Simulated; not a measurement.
# Ti3AlC2: optical response

This session takes Ti3AlC2 and sets out to get the dielectric function, derive Seebeck coefficients and conductivity over τ and compute the clamped-ion elastic constants.

The COD entry's cell or inner coordinates are ideal or old and differ from later refinements, so a difference from it is no clean test against experiment.

Program: an electronic-structure code. Level of theory: DFT PBEsol, scalar-relativistic, plane waves, PAW. These are calculated values, not measurements.

3 further runs of the same task are left out: 3 set aside as unsound or not needed.

**1. Starting point**

It takes space group P6_3/mmc (No. 194, hexagonal). Conventional cell: a = 3.050 Å, b = 3.050 Å, c = 18.513 Å, α = 90.00°, β = 90.00°, γ = 120.00°. Ti (site symmetry -3m) has 6 C at 2.18 Å in its first shell of neighbours. Ti (site symmetry 3m) is surrounded by 3 C at 2.06 Å. Al (site symmetry -6m2) is surrounded by 6 Ti at 2.88 Å and 6 Al at 3.05 Å. Around C (site symmetry 3m) lie 6 Ti at 2.06 to 2.18 Å.

As a file:

```cif
data_structure
_symmetry_space_group_name_H-M 'P 1'
_symmetry_Int_Tables_number 1
_cell_length_a 3.0505
_cell_length_b 3.0505
_cell_length_c 18.5134
_cell_angle_alpha 90.000
_cell_angle_beta 90.000
_cell_angle_gamma 120.000
_cell_volume 149.20
loop_
_atom_site_label
_atom_site_type_symbol
_atom_site_fract_x
_atom_site_fract_y
_atom_site_fract_z
_atom_site_occupancy
Ti1 Ti 0.00000 0.00000 0.00000 1
Ti2 Ti 0.00000 0.00000 0.50000 1
Ti3 Ti 0.33333 0.66667 0.12690 1
Ti4 Ti 0.66667 0.33333 0.62690 1
Ti5 Ti 0.33333 0.66667 0.37310 1
Ti6 Ti 0.66667 0.33333 0.87310 1
Al1 Al 0.00000 0.00000 0.25000 1
Al2 Al 0.00000 0.00000 0.75000 1
C1 C 0.33333 0.66667 0.56913 1
C2 C 0.66667 0.33333 0.06913 1
C3 C 0.33333 0.66667 0.93087 1
C4 C 0.66667 0.33333 0.43087 1
```

It is the result of an earlier relaxation at this level (volume 12.43 Å³/atom; gap on the mesh: none (metal)).

**2. Dielectric function**

Contents of input.yaml:

```yaml
crystal:
  lattice:
    - [3.0504813052, 0.0, 0.0]
    - [-1.5252406526, 2.641794304, 0.0]
    - [0.0, 0.0, 18.5134306367]
  atoms:
    - { symbol: Ti, position: [0.0, 0.0, 0.0] }
    - { symbol: Ti, position: [0.0, 0.0, 0.5] }
    - { symbol: Ti, position: [0.3333333333, 0.6666666667, 0.126897382] }
    - { symbol: Ti, position: [0.6666666667, 0.3333333333, 0.626897382] }
    - { symbol: Ti, position: [0.3333333333, 0.6666666667, 0.373102618] }
    - { symbol: Ti, position: [0.6666666667, 0.3333333333, 0.873102618] }
    - { symbol: Al, position: [0.0, 0.0, 0.25] }
    - { symbol: Al, position: [0.0, 0.0, 0.75] }
    - { symbol: C, position: [0.3333333333, 0.6666666667, 0.56912789] }
    - { symbol: C, position: [0.6666666667, 0.3333333333, 0.06912789] }
    - { symbol: C, position: [0.3333333333, 0.6666666667, 0.93087211] }
    - { symbol: C, position: [0.6666666667, 0.3333333333, 0.43087211] }
basis:
  ecutwfc: 420
kpoints:
  mp_grid: { grid: [12, 12, 2] }
hamiltonian:
  xc: pbesol
scf:
  occupations: { method: fermi_dirac, width: 0.15 }
  n_extra_bands: 48
output:
  eigenvalues: true
  optics: { e_range: [0, 14], sigma: 0.1, nscf_kmesh: { grid: [24, 24, 4] } }
checkpoint:
  read: start.run
  write: ck
  compress: false
  write_wavefunctions: false
  write_every: 100000
```

The run is started by

```sh
$ dft run input.yaml --threads 4 --pin off --max-ram 12288MiB --backend cpu --events-out ev --progress --plain --runs-dir out
```

Standard output:

```text
Warning: checkpoint.read: basis.xc_grid differs: saved 2, current 1 (points along each axis for each point of the dense box; where the key is left out runs that use forces, runs that use the stress, dielectric runs by a finite field, finite-displacement phonons, runs of phonons.displacement_patterns under a GGA or a meta-GGA, phonons by method: dfpt, dielectric runs by the response, runs on support functions, runs on PAW files under a meta-GGA or a hybrid on one, runs at kind: all_electron or under a hybrid on a GGA, runs under a text's formulas of a gradient, and runs on PAW files that evaluate rPW86 or Becke's exchange or LYP's correlation can take a finer level, which can go by the root key accuracy; a number is taken as typed: the saved number, typed, holds this deck to the state's level, where the deck is accepted there); the SCF iterates at this deck's level from the saved density; a trajectory continued from that state goes on on another energy surface; basis.xc_grid: 2, typed and accepted, keeps it on the saved one
Warning: RAYON_NUM_THREADS=4 ignored (pool sized by the plan → 4); use --threads N
scf.n_extra_bands = 48 over 47 filled bands (N_el = 94.0): the run solves 95 bands
Engine: dft, x86_64-unknown-linux-gnu
Pseudopotentials: kind: paw
Pseudopotential: Ti, paw, valence charge 12, recommended cutoff 420 eV (normal), Ti.paw
Pseudopotential: Al, paw, valence charge 3, recommended cutoff 420 eV (normal), Al.paw
Pseudopotential: C, paw, valence charge 4, recommended cutoff 420 eV (normal), C.paw
Functional definition: PBEsol
  exchange = pbesol_x
  correlation = pbesol_c
Crystal: 12 atoms, lattice volume = 149.195 Å³
Basis set: ecut = 420 eV, 2881 PW (Γ)
Bands: 95, of which v1, the nominal top of the filled ones, is band 47 counted from 1 (46 counted from 0)
Symmetry: 24 space group operations
Space group: P63/mmc (ITA 194), of the structure as read, at distance tolerance 5.3e-5 Å
k-points: 38 of 288
Non-local potential: Ti, projectors of the file, l = 0: 3, l = 1: 2, l = 2: 3, l = 3: 1
Non-local potential: Al, projectors of the file, l = 0: 2, l = 1: 2, l = 2: 1
Non-local potential: C, projectors of the file, l = 0: 2, l = 1: 2, l = 2: 1
PAW form: soft (Blöchl's): semilocal exchange-correlation on the pseudo side does not see the compensation charge
PAW frozen core: Ti, regenerated for the run's functional, and the local potential with it (the file was generated under x = pbe(κ = 0.804, μ = 0.2195149727645171), c = pbe(β = 0.06672455060314922))
PAW frozen core: Al, regenerated for the run's functional, and the local potential with it (the file was generated under x = pbe(κ = 0.804, μ = 0.2195149727645171), c = pbe(β = 0.06672455060314922))
PAW frozen core: C, regenerated for the run's functional, and the local potential with it (the file was generated under x = pbe(κ = 0.804, μ = 0.2195149727645171), c = pbe(β = 0.06672455060314922))
PAW one-centre angular grid: Ti, 590 points (default); XC on 64 Gauss nodes
PAW one-centre angular grid: Al, 110 points (default); XC on 64 Gauss nodes
PAW one-centre angular grid: C, 110 points (default); XC on 64 Gauss nodes
Initial density: read from a saved state, or passed on in memory by an earlier SCF of this step, an earlier step, the calling program or the single point that the run made first
Initial wavefunctions: pseudopotential atomic-orbital guess
Functional: x = pbesol(κ = 0.804, μ = 0.12345679012345678), c = pbesol(β = 0.046)
iter 1 solved again at ethr=3.45e-8 eV; its pass at ethr=3.10e-3 eV (dr2=3.24e-5 eV) is discarded
SCF iter   1: F=—  HF=-16889.433586 eV  |F-HF|=—  |Δ(HF+E_count)|=         —  Δρ=2.62e-7  dr2=2.57e-10  ethr=3.45e-8  ⟨swp⟩=3.2  Hψ=22332  notcnv=0
eigensolver tolerance schedule: the retry pair's looser diagonalisation over-reported the residual by 126395.55 of it (diagonalisation noise at an unbounded share of the residual, at the tolerance the schedule requests for it); recorded, not acted on — ethr = c·dr2/N_el stays at c = 1.0e-1
preconditioner: auto → Kerker (q_TF=auto, 2.526 Å⁻¹)  [metal: Δε(μ)=0.006 eV  Ē_g=10.767 eV  σ=0.150 eV  W_gap=0.01  n_scr=44 (ndim 8)  ℏωp=20.6 eV  f_vac=0.000  D(μ)=3.89/eV (n_scr^D=12)]
SCF iter   2: F=—  HF=-16889.433558 eV  |F-HF|=—  |Δ(HF+E_count)|=   2.75e-5  Δρ=1.64e-7  dr2=1.13e-10  ethr=1.00e-12  ⟨swp⟩=2.8  Hψ=5605  notcnv=0
SCF iter   3: F=—  HF=-16889.433558 eV  |F-HF|=—  |Δ(HF+E_count)|=  1.09e-11  Δρ=5.00e-8  dr2=1.03e-11  ethr=1.00e-12  ⟨swp⟩=1.0  Hψ=3610  notcnv=0
iter 4 did not close the SCF: its close was put off for the readings that it lacked (scf_convergence_deferred on its scf_iter line)
SCF iter   4: F=-16889.433558 eV  HF=-16889.433558 eV  |F-HF|=0.00e0  |Δ(HF+E_count)|=  3.64e-12  Δρ=2.69e-8  dr2=1.61e-12  ethr=1.00e-12  ⟨swp⟩=1.0  Hψ=3610  notcnv=0
iter 5 did not close the SCF: its close was put off for the readings that it lacked (scf_convergence_deferred on its scf_iter line)
SCF iter   5: F=-16889.433558 eV  HF=-16889.433558 eV  |F-HF|=0.00e0  |Δ(HF+E_count)|=    0.00e0  Δρ=4.93e-9  dr2=7.75e-14  ethr=1.00e-12  ⟨swp⟩=1.0  Hψ=3610  notcnv=0
iter 6 did not close the SCF: its close was put off for the readings that it lacked (scf_convergence_deferred on its scf_iter line)
SCF iter   6: F=-16889.433558 eV  HF=-16889.433558 eV  |F-HF|=7.28e-12  |Δ(HF+E_count)|=    0.00e0  Δρ=1.11e-9  dr2=7.07e-15  ethr=1.00e-12  ⟨swp⟩=1.0  Hψ=3610  notcnv=0
iter 7 did not close the SCF: its close was put off for the readings that it lacked (scf_convergence_deferred on its scf_iter line)
SCF iter   7: F=-16889.433558 eV  HF=-16889.433558 eV  |F-HF|=0.00e0  |Δ(HF+E_count)|=    0.00e0  Δρ=2.43e-10  dr2=1.63e-16  ethr=1.00e-12  ⟨swp⟩=1.0  Hψ=3610  notcnv=0
SCF iter   8: F=-16889.433558 eV  HF=-16889.433558 eV  |F-HF|=0.00e0  |Δ(HF+E_count)|=    0.00e0  Δρ=6.79e-11  dr2=6.43e-18  ethr=1.00e-12  ⟨swp⟩=3.3  Hψ=9391  notcnv=0
SCF 1 converged in 8 iterations: F = -16889.433558 eV  dr2 = 6.43e-18
NSCF: frozen V_eff on 183 k-points
Optics k sum: 0 of 183 k-points
[...]
SCF converged after 8 iterations
Free energy (F): -16889.433558 eV
Harris-Foulkes:  -16889.433558 eV  (|F-HF|=0.00e0)
Internal energy: -16889.138312 eV  (E = F + TS)
E sigma→0 (E₀):  -16889.285935 eV
Entropy (-TS):   -0.295246 eV (-24.604 meV/atom)
Fermi energy:    12.529952 eV
--- Per-component energies (eV) ---
  E_band       = -854.583986
  E_kinetic    = 2046.342447
  E_local      = -8787.963898  (includes V_loc(G=0)·N_el)
  E_nonlocal   = 173.142115
  E_hartree    = 3901.041270
  E_xc         = -860.038113
  E_vxc        = -1038.353586  (∫ρ·V_xc dr)
  E_paw        = -7420.763014  (= ΣΔE_a)
  E_vpaw       = -1049.834332  (= ΣTr[D̂ρ^β])
  E_aug_tail   = 0.000728  (compensation charges beyond the density's cutoff)
  E_ewald      = -5941.858832
  E_core_change = 0.958986  (= ΣΔE_core)
  E_smearing   = -0.295246  (= −TS)
  E_closure    = 0.000000  (closes the sum)
  Σ components = -16889.433558   (vs F -16889.433558, Δ=0.00e0)
--- Band table (eV; the first three rows and the last of 38) ---
  k-point 0: bands = ["-43.7135", "-43.7135", "-43.6642", "-43.6641", "-43.6244", "-43.6243", "-20.3911", "-20.3900", "-20.1436", "-20.1411", "-19.8879", "-19.8879", "-19.8879", "-19.8879", "-19.8851", "-19.8838", "-19.8489", "-19.8489", "-19.8489", "-19.8489", "-19.8263", "-19.8263", "-19.8262", "-19.8262", "0.6940", "0.7224", "2.1541", "2.2490", "4.7586", "5.0265", "6.8661", "7.4081", "9.0760", "9.7893", "9.7893", "9.7906", "9.7906", "9.9584", "10.7312", "11.0503", "11.0503", "11.0544", "11.0544", "11.4227", "13.1536", "13.2597", "13.2597", "13.2693", "13.2693", "13.2780", "14.3457", "14.3457", "14.3668", "14.3668", "14.3974", "14.3974", "14.4418", "14.4418", "15.4034", "15.4034", "15.4392", "15.4392", "16.0895", "16.2596", "16.7298", "16.7904", "17.7435", "17.7435", "17.8098", "17.8098", "17.9354", "18.1989", "19.9319", "19.9319", "20.0282", "20.0282", "21.3335", "21.9786", "22.4431", "23.8095", "23.8095", "23.8376", "23.8781", "23.8781", "24.5521", "24.5521", "24.6727", "24.6727", "26.1239", "26.1898", "26.5007", "26.6133", "27.6822", "27.6852", "27.7324"]
  k-point 1: bands = ["-43.7135", "-43.7135", "-43.6641", "-43.6641", "-43.6244", "-43.6244", "-20.3905", "-20.3905", "-20.1424", "-20.1424", "-19.8879", "-19.8879", "-19.8879", "-19.8879", "-19.8845", "-19.8845", "-19.8489", "-19.8489", "-19.8489", "-19.8489", "-19.8263", "-19.8263", "-19.8263", "-19.8263", "0.7079", "0.7079", "2.2009", "2.2009", "4.8848", "4.8848", "7.1215", "7.1215", "9.4697", "9.4697", "9.7899", "9.7899", "9.7899", "9.7899", "11.0522", "11.0522", "11.0522", "11.0522", "11.1438", "11.1438", "13.2205", "13.2205", "13.2645", "13.2645", "13.2645", "13.2645", "14.3545", "14.3545", "14.3545", "14.3545", "14.4211", "14.4211", "14.4211", "14.4211", "15.4216", "15.4216", "15.4216", "15.4216", "16.1655", "16.1655", "16.7655", "16.7655", "17.7760", "17.7760", "17.7760", "17.7760", "18.0710", "18.0710", "19.9802", "19.9802", "19.9802", "19.9802", "21.5251", "21.5251", "23.2259", "23.2259", "23.8451", "23.8451", "23.8451", "23.8451", "24.6087", "24.6087", "24.6087", "24.6087", "26.3147", "26.3147", "26.4691", "26.4691", "27.5448", "27.5448", "28.1195"]
  k-point 2: bands = ["-43.7087", "-43.7087", "-43.6607", "-43.6606", "-43.6222", "-43.6222", "-20.3810", "-20.3799", "-20.1453", "-20.1430", "-19.9164", "-19.9161", "-19.9010", "-19.9002", "-19.8982", "-19.8982", "-19.8593", "-19.8589", "-19.8550", "-19.8549", "-19.8472", "-19.8470", "-19.8281", "-19.8281", "0.8171", "0.8435", "2.2197", "2.3028", "4.8951", "5.1262", "7.0264", "7.5390", "8.9184", "9.5366", "9.8369", "9.8382", "9.9013", "10.1429", "10.4185", "10.7578", "11.0209", "11.0246", "11.1060", "11.4374", "13.0403", "13.0700", "13.1579", "13.3442", "13.3546", "13.3673", "13.9496", "14.0638", "14.1828", "14.2197", "14.4805", "14.5782", "14.5837", "14.6187", "15.3637", "15.4056", "15.4348", "15.4714", "16.4144", "16.6620", "16.6848", "16.8105", "17.6032", "17.8068", "17.8184", "17.8741", "18.2032", "18.5325", "19.7082", "19.8220", "19.8831", "19.9941", "21.7777", "22.0332", "22.1112", "22.5805", "22.6806", "22.8314", "22.9544", "24.0990", "24.4447", "24.5118", "25.8195", "25.8682", "26.1542", "26.3147", "26.6537", "26.8086", "27.0035", "27.2657", "27.7732"]
  k-point 37: bands = ["-43.6144", "-43.6144", "-43.6055", "-43.6055", "-43.6055", "-43.6055", "-20.2485", "-20.2485", "-20.2483", "-20.2483", "-20.2328", "-20.2328", "-20.1187", "-20.1187", "-20.1185", "-20.1185", "-20.1025", "-20.1025", "-19.9780", "-19.9780", "-19.9772", "-19.9772", "-19.9193", "-19.9193", "3.0403", "3.0403", "3.0404", "3.0404", "8.1109", "8.1109", "8.7756", "8.7756", "8.8417", "8.8417", "9.2638", "9.2638", "9.7863", "9.7863", "9.9516", "9.9516", "10.3059", "10.3059", "11.1599", "11.1599", "11.3552", "11.3552", "11.7728", "11.7728", "12.8873", "12.8873", "14.4933", "14.4933", "14.5332", "14.5332", "14.9806", "14.9806", "15.2358", "15.2358", "15.4163", "15.4163", "15.8534", "15.8534", "16.1526", "16.1526", "16.1881", "16.1881", "17.6600", "17.6600", "17.7441", "17.7441", "17.8416", "17.8416", "18.3907", "18.3907", "18.5945", "18.5945", "19.2886", "19.2886", "19.8801", "19.8801", "21.2348", "21.2348", "22.9570", "22.9570", "24.9431", "24.9431", "24.9471", "24.9471", "25.0156", "25.0156", "26.3223", "26.3223", "26.7998", "26.7998", "27.8596"]
```

Wall time 21 min (4 threads of Intel Xeon Platinum 8488C (Sapphire Rapids), shared host); peak memory 6.5 GiB.

The spectrum is a sum over interband transitions of independent particles, without local fields or excitons. The Drude term is undamped. The solved bands cover transitions up to 12.0 eV in what follows. From optics.tsv, light polarised along z:

| E (eV) | ε₁ | ε₂ |
| --- | --- | --- |
| 0.6 | 20.93 | 32.81 |
| 1.2 | 17.60 | 25.75 |
| 1.8 | 2.34 | 25.59 |
| 2.4 | 6.56 | 18.34 |
| 3.0 | 2.31 | 14.45 |
| 3.6 | 3.15 | 14.41 |
| 4.2 | 0.01 | 14.19 |
| 4.8 | 3.17 | 11.52 |
| 5.4 | -3.02 | 10.32 |
| 6.0 | -6.12 | 7.61 |
| 6.6 | -2.16 | 6.68 |
| 7.2 | -3.23 | 5.89 |
| 7.8 | -5.43 | 5.30 |
| 8.4 | -3.84 | 2.95 |
| 9.0 | -2.53 | 2.43 |
| 9.6 | -2.29 | 2.60 |
| 10.2 | -1.30 | 2.00 |
| 10.8 | -1.85 | 1.68 |
| 11.4 | -1.10 | 1.04 |
| 12.0 | -0.34 | 1.30 |

(Continued in part 2 of 2.)
